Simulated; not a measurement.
## Molecular dynamics of TiH8N2F6

Input file:

```yaml
crystal:
  lattice:
    - [5.9792, 0.0, 0.0]
    - [-2.9896, 5.178139, 0.0]
    - [0.0, 0.0, 4.74902]
  atoms:
    - { symbol: Ti, position: [0.0, 0.0, 0.0] }
    - { symbol: H, position: [0.6666667, 0.3333333, 0.88] }
    - { symbol: H, position: [0.3333333, 0.6666667, 0.12] }
    - { symbol: H, position: [0.742, 0.484, 0.628] }
    - { symbol: H, position: [0.516, 0.258, 0.628] }
    - { symbol: H, position: [0.742, 0.258, 0.628] }
    - { symbol: H, position: [0.484, 0.742, 0.372] }
    - { symbol: H, position: [0.258, 0.516, 0.372] }
    - { symbol: H, position: [0.258, 0.742, 0.372] }
    - { symbol: "N", position: [0.6666667, 0.3333333, 0.6906] }
    - { symbol: "N", position: [0.3333333, 0.6666667, 0.3094] }
    - { symbol: F, position: [0.2992, 0.1496, 0.2227] }
    - { symbol: F, position: [0.8504, 0.1496, 0.2227] }
    - { symbol: F, position: [0.8504, 0.7008, 0.2227] }
    - { symbol: F, position: [0.1496, 0.2992, 0.7773] }
    - { symbol: F, position: [0.1496, 0.8504, 0.7773] }
    - { symbol: F, position: [0.7008, 0.8504, 0.7773] }
basis:
  ecutwfc: 420.0
kpoints:
  mp_grid: { grid: [2, 2, 2] }
hamiltonian:
  xc: pbe
scf:
  occupations: { method: fermi_dirac, width: 0.05 }
  lower_state_search: "off"
md:
  timestep: 0.5
  n_steps: 210
  ensemble: nve
  temperature: 1000.0
  initial_velocities: maxwell_boltzmann
  seed: 282481
```

Command:

```bash
$ dft run input.yaml --threads 1 --pin off --max-ram 3072MiB --backend cpu --events-out ev --progress --plain --runs-dir out
```

It starts from an unrelaxed structure (largest force component 14.05 eV/Å).

Output, in part (step lines):

```
md step     0: t =     0.00 fs  T =  1000.0 K  F+E_penalty+E_count = -8248.61941847 eV  E_kin = 2.068160 eV  conserved = -8246.55125849 eV  (9 SCF iters)
md step     1: t =     0.50 fs  T =  1933.2 K  F+E_penalty+E_count = -8250.68943661 eV  E_kin = 3.998192 eV  conserved = -8246.69124492 eV  (9 SCF iters)
md step     2: t =     1.00 fs  T =  3442.0 K  F+E_penalty+E_count = -8253.95386199 eV  E_kin = 7.118644 eV  conserved = -8246.83521804 eV  (9 SCF iters)
md step     3: t =     1.50 fs  T =  4461.3 K  F+E_penalty+E_count = -8256.08141620 eV  E_kin = 9.226616 eV  conserved = -8246.85480066 eV  (9 SCF iters)
md step     4: t =     2.00 fs  T =  4644.0 K  F+E_penalty+E_count = -8256.41009613 eV  E_kin = 9.604613 eV  conserved = -8246.80548279 eV  (9 SCF iters)
md step     5: t =     2.50 fs  T =  4189.8 K  F+E_penalty+E_count = -8255.41641972 eV  E_kin = 8.665172 eV  conserved = -8246.75124786 eV  (8 SCF iters)
md step     6: t =     3.00 fs  T =  3421.9 K  F+E_penalty+E_count = -8253.79115081 eV  E_kin = 7.076983 eV  conserved = -8246.71416762 eV  (6 SCF iters)
md step     7: t =     3.50 fs  T =  2589.3 K  F+E_penalty+E_count = -8252.04846378 eV  E_kin = 5.355049 eV  conserved = -8246.69341512 eV  (6 SCF iters)
[... lines left out ...]
md step   209: t =   104.50 fs  T =  1835.2 K  F+E_penalty+E_count = -8250.45287692 eV  E_kin = 3.795424 eV  conserved = -8246.65745321 eV  (7 SCF iters)
md step   210: t =   105.00 fs  T =  2096.6 K  F+E_penalty+E_count = -8251.03410178 eV  E_kin = 4.336174 eV  conserved = -8246.69792819 eV  (9 SCF iters)
```

The steps, from the saved trajectory:

```csv
time (fs),T (K),potential energy less start (eV),conserved less start (meV/atom)
0.0,1000,0.000,0.00
3.5,2589,-3.429,-8.36
7.0,1417,-0.994,-7.73
10.5,3000,-4.403,-15.63
14.0,3978,-6.360,-11.88
17.5,619,0.656,-7.71
21.0,3731,-5.853,-12.10
24.5,3115,-4.643,-15.79
28.0,1169,-0.484,-7.91
31.5,1892,-1.986,-8.31
35.0,2091,-2.421,-9.67
38.5,2677,-3.638,-9.96
42.0,1148,-0.444,-8.08
45.5,1771,-1.729,-7.93
49.0,2484,-3.269,-11.80
52.5,1973,-2.195,-10.75
56.0,1796,-1.792,-8.57
59.5,2244,-2.729,-9.25
63.0,2319,-2.907,-10.55
66.5,2345,-2.943,-9.50
70.0,2536,-3.333,-9.16
73.5,1909,-2.029,-8.78
77.0,2225,-2.697,-9.60
80.5,2214,-2.644,-7.88
84.0,2552,-3.384,-10.29
87.5,2648,-3.610,-11.90
91.0,2865,-4.053,-11.50
94.5,2017,-2.283,-10.58
98.0,2091,-2.425,-9.96
101.5,2488,-3.240,-9.54
105.0,2097,-2.415,-8.63
```

The run went to its last step. The conserved energy wandered by up to 18.3 meV per atom (net -8.6 meV per atom), which is poor conservation. The system heated up, since it started high on the potential surface and ran downhill. A run of 0.1 ps of so small a system gives no equilibrium averages. Limits of this set-up: coarse k mesh.

Mean squared displacements from the first frame to the last, about the centre of mass: Ti 0.01 Å², H 0.82 Å², N 0.12 Å², F 0.26 Å².

Last frame:

```xyz
17
Lattice="5.9792 0.0000 0.0000 -2.9896 5.1781 0.0000 0.0000 0.0000 4.7490" Properties=species:S:1:pos:R:3
Ti -0.025 0.043 0.105
H 3.279 1.781 3.996
H 0.298 2.375 1.008
H 2.528 2.776 3.066
H 2.110 1.369 2.877
H 3.497 1.665 1.898
H 0.231 3.993 1.870
H -1.173 2.928 2.012
H -0.644 3.715 0.507
N 2.826 1.926 2.926
N -0.136 3.290 1.523
F 1.093 0.724 1.272
F 4.369 0.576 0.733
F 3.001 3.658 0.942
F -0.189 1.518 3.774
F -1.002 4.648 4.290
F 2.078 4.278 3.287
```

Run time: 9.6 min on 1 thread of Arm Neoverse V1, on a shared host, peak memory 0.43 GiB.
